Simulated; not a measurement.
# TiSiH2 (quintet): trial inputs and their diagnosis at a displaced geometry (v2)

3 inputs are run for TiSiH2 (quintet) as typed; the log has to tell whether the result can be used and what must change.

The runs use an electronic-structure code, Gaussian basis; the settings change from run to run.

17 further runs of the same task are left out: 3 that didn't finish, 14 set aside as unsound or not needed.

**1. What is computed**

The geometry is a PBE0/def2-TZVP stationary point (not a proven minimum) with its atoms shifted at random (size 0.100 Å).

4 atoms, charge 0, spin multiplicity 5.

Atoms are counted from 1 here; the program's logs count them from 0.

Bond lengths: Ti1–Si2 2.487 Å, Ti1–H3 1.725 Å, Ti1–H4 1.822 Å. Angles: Si2–Ti1–H3 118.7°, Si2–Ti1–H4 118.2°, H3–Ti1–H4 122.6°.

Coordinates:

```xyz
4
H2SiTi
Ti    0.0606   -0.0017    0.8720
Si   -0.1043    0.0067   -1.6097
H    -0.0277    1.5021    1.7129
H     0.0555   -1.6089    1.7311
```

**2. Input 1**

in.yaml

```yaml
crystal:
  periodic: [false, false, false]
  atoms:
    - {symbol: Ti, position_ang: [0.060598, -0.001680, 0.871966]}
    - {symbol: Si, position_ang: [-0.104276, 0.006694, -1.609716]}
    - {symbol: H, position_ang: [-0.027656, 1.502139, 1.712863]}
    - {symbol: H, position_ang: [0.055453, -1.608869, 1.731077]}
basis:
  gaussian: {orbitals: def2-SVP}
magnetization: {spin_polarized: false, initial_magnetization: 4}
correlation: {active_space: {window: {electrons: 2, orbitals: 1}}}
```

Started as:

```sh
> dft run in.yaml --threads 1 --pin off --events-out ev --progress --plain --max-ram 2393MiB
```

Standard output:

```text
Functional definition: HF
  name "HF"
  cite "Fock, Z. Phys. 61, 126 (1930) doi:10.1007/BF01340294"
  parent pbe
  exchange = exact_x
  correlation = 0
623 factors; integrals over basis functions are off by at most 1.1e-3 eV
mean field evaluation 1: about -30967.2287 eV, gradient 2.0e1 eV
mean field evaluation 2: about -30967.2762 eV, gradient 2.0e1 eV
mean field evaluation 4: about -30971.1292 eV, gradient 4.9e0 eV
mean field evaluation 8: about -30971.4725 eV, gradient 7.5e-1 eV
mean field evaluation 16: about -30971.4994 eV, gradient 1.2e-4 eV
mean field evaluation 32: about -30971.4338 eV, gradient 2.4e-1 eV
mean field evaluation 64: about -30971.4993 eV, gradient 8.7e-2 eV
mean field evaluation 96: about -30971.2635 eV, gradient 1.9e0 eV
mean field evaluation 128: about -30971.4208 eV, gradient 9.1e-1 eV
mean field evaluation 160: about -30971.4994 eV, gradient 2.4e-3 eV
mean field -30971.49936053 eV, -1138.1816082633 hartree, gradient 2.3e-6 eV, S^2 6.000000; 12 other end points of the search recorded, 0 dependent functions left out
reference -30971.49936053 eV, -1138.1816082633 hartree; 21, 17 occupied and 38, 42 virtual orbitals, 623 factors
Error: 2 electrons in 1 orbitals form no window around the highest filled level of the reference
```

Run time: 4.1 s. Hardware: 1 thread of Arm Neoverse V2, shared host.

**Diagnosis.** The run stopped with an error. The active window can't be built from these electrons and orbitals. Fix: choose counts that fit the spin, the electrons and the basis.

**3. Input 2**

in.yaml

```yaml
crystal:
  periodic: [false, false, false]
  atoms:
    - {symbol: Ti, position_ang: [0.060598, -0.001680, 0.871966]}
    - {symbol: Si, position_ang: [-0.104276, 0.006694, -1.609716]}
    - {symbol: H, position_ang: [-0.027656, 1.502139, 1.712863]}
    - {symbol: H, position_ang: [0.055453, -1.608869, 1.731077]}
basis:
  gaussian: {orbitals: def2-SVP, fitting: {mean_field: def2-universal-jkfit}}
magnetization: {spin_polarized: false, initial_magnetization: 4}
correlation: {method: ccsd_t, frozen_orbitals: {Ti: 0}}
scf: {lower_state_search: light}
output: {forces: true}
```

The command is unchanged.

Standard output:

```text
Functional definition: HF
  name "HF"
  cite "Fock, Z. Phys. 61, 126 (1930) doi:10.1007/BF01340294"
  parent pbe
  exchange = exact_x
  correlation = 0
Error: "frozen_orbitals" has no count for Si
```

Run time: 0.03 s. Hardware: 1 thread of Arm Neoverse V2, shared host.

Diagnosis: The run was refused. The frozen-orbital counts are incomplete or too large. To mend it, leave frozen_orbitals out, or give each element a count that its core has.

**4. Input 3**

in.yaml

```yaml
crystal:
  periodic: [false, false, false]
  atoms:
    - {symbol: Ti, position_ang: [0.060598, -0.001680, 0.871966]}
    - {symbol: Si, position_ang: [-0.104276, 0.006694, -1.609716]}
    - {symbol: H, position_ang: [-0.027656, 1.502139, 1.712863]}
    - {symbol: H, position_ang: [0.055453, -1.608869, 1.731077]}
basis:
  gaussian: {orbitals: def2-SVP}
magnetization: {spin_polarized: false, initial_magnetization: 10}
hamiltonian: {xc: {name: PBE0}}
correlation: {method: ccsd, electrons: outside_noble_gas}
```

Same command.

Standard output, shortened:

```text
Functional definition: PBE0
  name "PBE0"
  cite "Adamo & Barone, J. Chem. Phys. 110, 6158 (1999) doi:10.1063/1.478522"
  cite "Perdew, Burke & Ernzerhof, Phys. Rev. Lett. 77, 3865 (1996) doi:10.1103/PhysRevLett.77.3865"
  parent pbe
[...]
623 factors; integrals over basis functions are off by at most 1.1e-3 eV
[...]
mean field -30991.86813302 eV, -1138.9301468458 hartree, gradient 2.0e-6 eV, S^2 30.000000; 8 other end points of the search recorded, 0 dependent functions left out
[...]
14 core orbitals not correlated: weight in the atoms' cores, before any rotation towards them, 0.997 or more for the frozen orbitals, at most 0.002 for the correlated occupied ones
reference -30959.81467655 eV, -1137.7522040470 hartree; 10, 0 occupied and 35, 45 virtual orbitals, 623 factors
second order -1.94926789 eV of doubles, -0.16519015 eV of singles
cycle   1  -2.34144593 eV  change   -2.3e-1 eV  update   4.4e-2
[...]
cycle  23  -2.44378121 eV  change    4.6e-6 eV  update   8.8e-6
Total energy: -30962.25845775 eV, -1137.8420113499 hartree
```

Wall time 38 s (1 thread of Arm Neoverse V2, shared host).

Diagnosis: The run converged, which proves nothing about the input. Far too many unpaired electrons are asked for. Its energy belongs to the state of multiplicity 11, not to the quintet that was meant. Fix: set initial_magnetization to that of the wanted state.

**5. How the runs ended**

```
input                     level                ended                                                               cause    time
    1      CASSCF(2,1)/def2-SVP  stopped by an error  the active window can't be built from these electrons and orbitals   4.1 s
    2  CCSD(T) on ROHF/def2-SVP              refused               the frozen-orbital counts are incomplete or too large  0.03 s
    3             CCSD/def2-SVP            converged                       far too many unpaired electrons are asked for    38 s
```

1 stopped by an error, 1 refused, 1 converged. The input that converges on a wrong geometry or spin is the dangerous one: no error points at it, so geometry and ⟨S²⟩ have to be checked.
